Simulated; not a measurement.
# BaMnO3 (P6_3/mmc): magnetic orders compared, part 2 of 3

Aim: compare the state of BaMnO3 (P6_3/mmc) with parallel moments with one other state at the same geometry.

DFT PBE+U (U_eff = 3.9 eV on Mn 3d), scalar-relativistic, plane waves, PAW. The steps go on from the part before.

### Step 3. Antiferromagnetic, in the cell as typed

Input file input.yaml:

```yaml
crystal:
  lattice:
    - [5.7524805747, 0.0, 0.0]
    - [-2.8762402873, 4.9817943125, 0.0]
    - [0.0, 0.0, 4.9780408168]
  atoms:
    - { symbol: Ba, position: [0.3333333333, 0.6666666667, 0.75] }
    - { symbol: Ba, position: [0.6666666667, 0.3333333333, 0.25] }
    - { symbol: Mn, position: [0.0, 0.0, 0.0], spin: 3.0 }
    - { symbol: Mn, position: [0.0, 0.0, 0.5], spin: -3.0 }
    - { symbol: O, position: [0.1482190543, 0.2964381085, 0.25] }
    - { symbol: O, position: [0.8517809457, 0.1482190543, 0.75] }
    - { symbol: O, position: [0.7035618915, 0.8517809457, 0.25] }
    - { symbol: O, position: [0.8517809457, 0.7035618915, 0.75] }
    - { symbol: O, position: [0.1482190543, 0.8517809457, 0.25] }
    - { symbol: O, position: [0.2964381085, 0.1482190543, 0.75] }
basis:
  ecutwfc: 420
  ecutrho_ratio: 4
kpoints:
  mp_grid: { grid: [4, 4, 4] }
hamiltonian:
  xc: pbe
  hubbard: { sites: [{ species: Mn, l: d, u_eff: 3.9 }] }
scf:
  occupations: { method: gaussian, width: 0.05 }
  lower_state_search: "off"
output:
  forces: true
  stress: true
  eigenvalues: true
  populations: true
  hubbard: { sites: [{ species: Mn, l: d }] }
magnetization:
  spin_polarized: true
checkpoint:
  read: start.run
  write: ck
  compress: false
  write_wavefunctions: false
  write_every: 100000
```

It reads its starting density from start.run, saved by an earlier run on this cell.

On the command line:

```
$ dft run input.yaml --threads 8 --pin off --max-ram 22528MiB --backend cpu --events-out ev --progress --plain --runs-dir out
```

Output:

```text
Warning: RAYON_NUM_THREADS=8 ignored (pool sized by the plan → 8); use --threads N
Ba: projections on atomic orbitals take those of the free atom [Kr 4d10] 5s2 5p6 6s2, of charge +0.00 (hamiltonian.pseudopotentials.projection_atoms); the dataset's partial waves leave at most 9.7e-6 of an orbital's norm unspanned inside its sphere
Mn: projections on atomic orbitals take those of the free atom [Ne] 3s2 3p6 3d5 4s2, of charge +0.00 (hamiltonian.pseudopotentials.projection_atoms); the dataset's partial waves leave at most 9.0e-7 of an orbital's norm unspanned inside its sphere
O: projections on atomic orbitals take those of the free atom [He] 2s2 2p4, of charge +0.00 (hamiltonian.pseudopotentials.projection_atoms); the dataset's partial waves leave at most 1.9e-8 of an orbital's norm unspanned inside its sphere
Engine: dft, aarch64-unknown-linux-gnu
Pseudopotentials: kind: paw
Pseudopotential: Ba, paw, valence charge 10, recommended cutoff 420 eV (normal), Ba.paw
Pseudopotential: Mn, paw, valence charge 15, recommended cutoff 420 eV (normal), Mn.paw
Pseudopotential: O, paw, valence charge 6, recommended cutoff 420 eV (normal), O.paw
Functional definition: PBE
  parameter kappa = 0.804
  parameter beta = 0.06672455060314922
  exchange = pbe_x(kappa = kappa, mu = beta*pi^2/3)
  correlation = pbe_c(beta = beta)
Crystal: 10 atoms, lattice volume = 142.659 Å³
Basis set: ecut = 420 eV, 2813 PW (Γ), exchange–correlation on 80×80×72 points (8 copies of the dense FFT grid, shifted against one another)
Bands: 56, of which v1, the nominal top of the filled ones, is band 43 counted from 1 (42 counted from 0)
Symmetry: 12 space group operations
Space group: P-3m1 (ITA 164), of the structure as read, at distance tolerance 5.2e-5 Å
Magnetic group: BNS 194.269 (UNI 1499), of the structure as read, at distance tolerance 5.2e-5 Å
k-points: 13 of 64
Non-local potential: Ba, projectors of the file, l = 0: 3, l = 1: 2, l = 2: 2, l = 3: 2
Non-local potential: Mn, projectors of the file, l = 0: 3, l = 1: 2, l = 2: 3, l = 3: 1
Non-local potential: O, projectors of the file, l = 0: 2, l = 1: 2, l = 2: 1
PAW form: soft (Blöchl's): semilocal exchange-correlation on the pseudo side does not see the compensation charge
PAW one-centre angular grid: Ba, 194 points (default); XC on 64 Gauss nodes
PAW one-centre angular grid: Mn, 590 points (default); XC on 64 Gauss nodes
PAW one-centre angular grid: O, 110 points (default); XC on 64 Gauss nodes
Initial density: read from a saved state, or passed on in memory by an earlier SCF of this step, an earlier step, the calling program or the single point that the run made first
Stability of the state it starts from, as read at its close in the collinear treatment: not read negative (Ritz values of 1 − χ₀K, real part plus size of imaginary part, from 0.47 to 0.47, by its mixing steps under the symmetry group of the SCF that read it); its run was given moments
Starting moments: Σ|m| = 6 μB on 2 of 10 sites; this step starts from the density that it was given
Initial wavefunctions: pseudopotential atomic-orbital guess
Functional: x = pbe(κ = 0.804, μ = 0.2195149727645171), c = pbe(β = 0.06672455060314922)
iter 1 solved again at ethr=2.25e-7 eV; its pass at ethr=3.10e-3 eV (dr2=1.94e-4 eV) is discarded
SCF iter   1: F=—  HF=-23104.184293 eV  |F-HF|=—  |Δ(HF+E_count)|=         —  Δρ=3.12e-5 (↑3.10e-5 ↓3.12e-5)  dr2=3.01e-6  dr2_m=9.32e-8  M=0.000 μB ∫|m|=6.821 μB  β_m=0.30  ethr=2.25e-7  ⟨swp⟩=4.0  Hψ=10255  notcnv=0
preconditioner: auto → Resta (q_TF=auto, 2.508 Å⁻¹)  ε∞=5.2  [insulator: Δε(μ)=2.303 eV  Ē_g=12.659 eV  σ=0.050 eV  W_gap=1.00  n_scr=26 (ndim 8)  ℏωp=26.0 eV  f_vac=0.013  D(μ)=0.00/eV (n_scr^D=0)  ε∞_Penn≈5.2]
spin=Collinear: Resta preconditioning applied to the charge; magnetization (m = ρ↑ − ρ↓) channel mixes plain (no charge-response kernel on spin).
SCF iter   2: F=—  HF=-23104.184288 eV  |F-HF|=—  |Δ(HF+E_count)|=   5.04e-6  Δρ=2.05e-5 (↑2.05e-5 ↓2.05e-5)  dr2=7.72e-7  dr2_m=8.10e-8  M=0.000 μB ∫|m|=6.821 μB  β_m=0.39  ethr=3.50e-9  ⟨swp⟩=2.0  Hψ=1828  notcnv=0
SCF iter   3: F=—  HF=-23104.184289 eV  |F-HF|=—  |Δ(HF+E_count)|=   1.24e-7  Δρ=1.25e-5 (↑1.25e-5 ↓1.24e-5)  dr2=3.35e-7  dr2_m=4.33e-8  M=0.000 μB ∫|m|=6.821 μB  β_m=0.56  ethr=8.98e-10  ⟨swp⟩=2.2  Hψ=2334  notcnv=0
SCF iter   4: F=-23104.184289 eV  HF=-23104.184289 eV  |F-HF|=3.09e-9  |Δ(HF+E_count)|=   1.53e-7  Δρ=3.49e-6 (↑3.49e-6 ↓3.10e-6)  dr2=2.66e-8  dr2_m=7.18e-9  M=0.000 μB ∫|m|=6.821 μB  ethr=1.16e-10  ⟨swp⟩=4.6  Hψ=5610  notcnv=0
SCF 1 converged in 4 iterations: F = -23104.184289 eV  dr2 = 2.66e-8
SCF converged after 4 iterations
Magnetization: 0.0000 μB (43.0000 up, 43.0000 down)
Absolute magnetization: 6.8607 μB (∫|ρ↑−ρ↓|, with the PAW one-centre terms)
Spin contamination: 3.1281 ħ² per cell (⟨S²⟩ above its minimum at these occupations)
Per-site moments (μB) at R_I (Å): [(1.4291430898571484e-8, 1.188869244584645), (1.4291430891661624e-8, 1.1888692445846452), (2.6608463910071904, 0.7966404827781343), (-2.660846839006206, 0.7966404827781343), (3.082676528594336e-7, 0.7966404827781343), (3.0826765273140707e-7, 0.7966404827781345), (3.082676528698461e-7, 0.7966404827781343), (3.082676527353115e-7, 0.7966404827781344), (3.082676527225292e-7, 0.7966404827781345), (3.0826765285059864e-7, 0.7966404827781344)]
Free energy (F): -23104.184289 eV
Harris-Foulkes:  -23104.184289 eV  (|F-HF|=3.09e-9)
Internal energy: -23104.184289 eV  (E = F + TS)
E sigma→0 (E₀):  -23104.184289 eV
Fermi energy:    9.851696 eV
--- Per-component energies (eV) ---
  E_band       = -680.903239
  E_kinetic    = 1985.332570
  E_local      = -9294.083930  (includes V_loc(G=0)·N_el)
  E_nonlocal   = 876.143679
  E_hartree    = 3876.872302
  E_xc         = -1009.324574
  E_vxc        = -1131.103680  (∫ρ·V_xc dr)
  E_hubbard    = 5.054766  (on-site DFT+U / exact-exchange correction)
  E_vhub       = -9.748877  (the Hubbard potential's part of the band-sum identity)
  E_paw        = -13988.104732  (= ΣΔE_a)
  E_vpaw       = -861.194454  (= ΣTr[D̂ρ^β])
  E_aug_tail   = 0.014511  (compensation charges beyond the density's cutoff)
  E_ewald      = -5556.088881
  E_smearing   = -0.000000  (= −TS)
  E_closure    = -0.000000  (closes the sum)
  Σ components = -23104.184289   (vs F -23104.184289, Δ=0.00e0)
--- Forces (eV/Å), atoms counted from 1 ---
  atom   1  Ba     0.00000000    -0.00000000     0.00000926
  atom   2  Ba    -0.00000000     0.00000000    -0.00000926
  atom   3  Mn    -0.00000000    -0.00000000     0.00000000
  atom   4  Mn     0.00000000     0.00000000     0.00000000
  atom   5  O      0.00000000     0.00978896     0.00000127
  atom   6  O     -0.00847749     0.00489448    -0.00000127
  atom   7  O     -0.00847749    -0.00489448     0.00000127
  atom   8  O     -0.00000000    -0.00978896    -0.00000127
  atom   9  O      0.00847749    -0.00489448     0.00000127
  atom  10  O      0.00847749     0.00489448    -0.00000127
  max |Σ_I F_I| component: 8.67e-19 eV/Å
--- Stress (GPa, compression-positive) ---
        0.041153       0.000000       0.000000
        0.000000       0.041153       0.000000
        0.000000       0.000000      -2.311132
  P = ⅓ Tr σ = -0.7429 GPa (-7.429 kbar)
--- Band table (eV; the first three rows and the last of 26) ---
  k-point 0 ↑: bands = ["-72.5200", "-69.1204", "-41.2859", "-41.1865", "-41.1865", "-38.0310", "-37.8232", "-37.8232", "-16.6870", "-16.5536", "-8.8489", "-7.7808", "-7.6176", "-7.6176", "-7.5406", "-7.5406", "-2.2158", "-2.2158", "-2.1507", "-1.7174", "-1.7174", "-1.6394", "2.5989", "3.7156", "3.7156", "4.5627", "4.8645", "4.8645", "5.2634", "6.1069", "6.1069", "6.3198", "6.3198", "6.6288", "6.8090", "6.8090", "7.8293", "7.8293", "7.9234", "8.0828", "8.3849", "8.3849", "8.7014", "11.0917", "11.0917", "12.2244", "12.4735", "12.4735", "13.1793", "13.1793", "14.7034", "14.8721", "14.8721", "15.1287", "15.3755", "15.3755"]
[... 3 lines left out ...]
Occupation matrices written to <dir>
--- Löwdin populations: 10 sites ---
  site symbol       q [e]    m [muB]
     0     Ba      8.2480     0.0000
     1     Ba      8.2480     0.0000
     2     Mn     13.6616     2.9981
     3     Mn     13.6616    -2.9981
     4      O      6.9072     0.0000
     5      O      6.9072     0.0000
     6      O      6.9072     0.0000
     7      O      6.9072     0.0000
     8      O      6.9072     0.0000
     9      O      6.9072     0.0000
  spilling = 0.008580 (of n_electrons = 86.000000)
--- Occupation matrices: 2 shells (run DFT+U table (all-electron-ortho-atomic); ε = 8.27e-3) ---
  Mn2 d_3D: site group D3d (-3m)
  Mn2 d_3D up     Tr n = 4.0509  λ = 0.538 0.538 0.984 0.995 0.995  [2× xz 0.35 Eg(1.00) | z2 1.00 A1g(1.00) | 2× x2-y2 0.35 Eg(1.00)]
  Mn2 d_3D dn     Tr n = 1.0410  λ = 0.121 0.121 0.136 0.331 0.331  [2× x2-y2 0.38 Eg(1.00) | z2 1.00 A1g(1.00) | 2× xz 0.38 Eg(1.00)]
  Mn3 d_3D: site group D3d (-3m)
  Mn3 d_3D up     Tr n = 1.0410  λ = 0.121 0.121 0.136 0.331 0.331  [2× x2-y2 0.38 Eg(1.00) | z2 1.00 A1g(1.00) | 2× xz 0.38 Eg(1.00)]
  Mn3 d_3D dn     Tr n = 4.0509  λ = 0.538 0.538 0.984 0.995 0.995  [2× xz 0.35 Eg(1.00) | z2 1.00 A1g(1.00) | 2× x2-y2 0.35 Eg(1.00)]
  Tr n, λ and their labels are of the run-group-symmetrised matrices; stabiliser: 24 of 48 elements of G0×{1,Θ} (closed), max defect 3.7e-6 at τ = 1.8e-3
```

Run time: 2.6 s. Hardware: 8 threads of Arm Neoverse V1, shared host; peak memory 0.77 GiB.

Result: volume 14.266 Å³/atom, pressure -0.74 GPa, gap on the mesh 2.30 eV, moments in the atoms' spheres Mn 2.66, -2.66 μB.

In this order, neighbours among magnetic atoms: 0 of 2 parallel, 2 of 2 parallel (shell by shell, nearest first).

### Step 4. Comparison

```tsv
order	above the lowest (meV/atom)	largest moment (μB)	pressure (GPa)	gap on the mesh (eV)	order kept
ferromagnetic	13.3	2.73	0.0	1.99	yes
antiferromagnetic, in the cell as typed	0.0	2.66	-0.7	2.30	yes
```

The first row is the run of the earlier session that started with parallel moments (-2310.4051 eV/atom).

The work goes on in this order: antiferromagnetic, in the cell as typed, the lowest.

(Continued in part 3 of 3.)
